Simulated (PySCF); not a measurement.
**TMS-CHClF (C4H10ClFSi): NMR shifts**

Aim: predict the NMR shifts of TMS-CHClF (C4H10ClFSi) (`C[Si](C)(C)[C@H](F)Cl`).

Computed with PySCF 2.14.0, with density-fitted response routines of our own, on a single molecule in the gas phase. Atoms are numbered from 0 throughout.

## (1) The molecule as given

17 atoms, charge 0, multiplicity 1; geometry from: GFN2-xTB.

Bonds of the start (Å): C0–Si1 1.90, Si1–C2 1.90, Si1–C3 1.90, Si1–C4 1.95, C4–F5 1.37, C4–Cl6 1.78, C0–H7 1.09, C0–H8 1.09, C0–H9 1.09, C2–H10 1.09, C2–H11 1.09, C2–H12 1.09, C3–H13 1.09, C3–H14 1.09, C3–H15 1.09, C4–H16 1.09.

## (2) Nuclear shieldings: PBE0/pcSseg-1

What the job is given:

```
{"job": {"kind": "nmr", "xc": "PBE0", "basis": "pcSseg-1"}, "charge": 0, "multiplicity": 1}
C     -0.929982    -1.105895    -1.256217
Si     0.095190    -0.067843    -0.039327
C      1.280211     1.137362    -0.909415
C      0.976442    -1.136512     1.266970
C     -1.170232     1.035107     0.952164
F     -2.067287     0.250564     1.623525
Cl    -2.089749     2.082532    -0.161938
H     -1.683119    -1.687352    -0.731690
H     -1.444366    -0.475264    -1.975771
H     -0.303229    -1.797493    -1.810748
H      1.852386     1.724691    -0.197159
H      1.987436     0.601401    -1.534162
H      0.736829     1.829953    -1.544809
H      0.265056    -1.719744     1.844411
H      1.668432    -1.830496     0.800704
H      1.544888    -0.527205     1.963861
H     -0.725902     1.698226     1.699690
```

Method: GIAO PBE0/pcSseg-1 NMR shielding, non-relativistic, gas phase.

Predict these results of the whole session: 13C shifts against TMS (PBE0/pcSseg-1, means over atoms taken as alike); 1H shifts against TMS (PBE0/pcSseg-1, means over atoms taken as alike); 29Si shifts against TMS (PBE0/pcSseg-1); 19F shifts against CFCl3 (PBE0/pcSseg-1); 35Cl shifts against HCl (PBE0/pcSseg-1).

As calculated:

```
                                                               quantity                    value
13C shifts against TMS (PBE0/pcSseg-1, means over atoms taken as alike)          110.0, -4.3 ppm
 1H shifts against TMS (PBE0/pcSseg-1, means over atoms taken as alike)           6.25, 0.19 ppm
                                29Si shifts against TMS (PBE0/pcSseg-1)                  5.4 ppm
                               19F shifts against CFCl3 (PBE0/pcSseg-1)               -195.5 ppm
                                35Cl shifts against HCl (PBE0/pcSseg-1)                  188 ppm
                               measured, and computed on the same scale  F5 δ -170.0, -195.5 ppm
```

In words: H16 (hydrogen on an sp3 CH bonded to Cl and F and Si) lies farthest downfield among hydrogen, at 6.25 ppm; its carbon carries Cl and F, hence the downfield position. At PBE0/pcSseg-1: The largest span, 556 ppm, is at Cl6, where the paramagnetic term is -385 ppm. The one measured 19F shift is missed by -25.5 ppm (computed less measured, unscaled). Vibration, temperature and solvent are missing from the calculation, and it holds one conformer, so part of the miss against the measured shifts is not the functional's.

**Sources of the measured values.**

From G. Saielli, R. Bini, A. Bagno, Computational 19F NMR. 2. Organic compounds, RSC Adv. 2014, ESI (exp. from Berger-Braun-Kalinowski 1994 and Everett 1995): 19F shift of F5 against CFCl3 (phase not stated) -170 ppm.

Time and hardware: the PBE0/pcSseg-1 NMR shielding run behind this (17 atoms in its input) took 24 s (wall time) on one thread (processor not recorded).
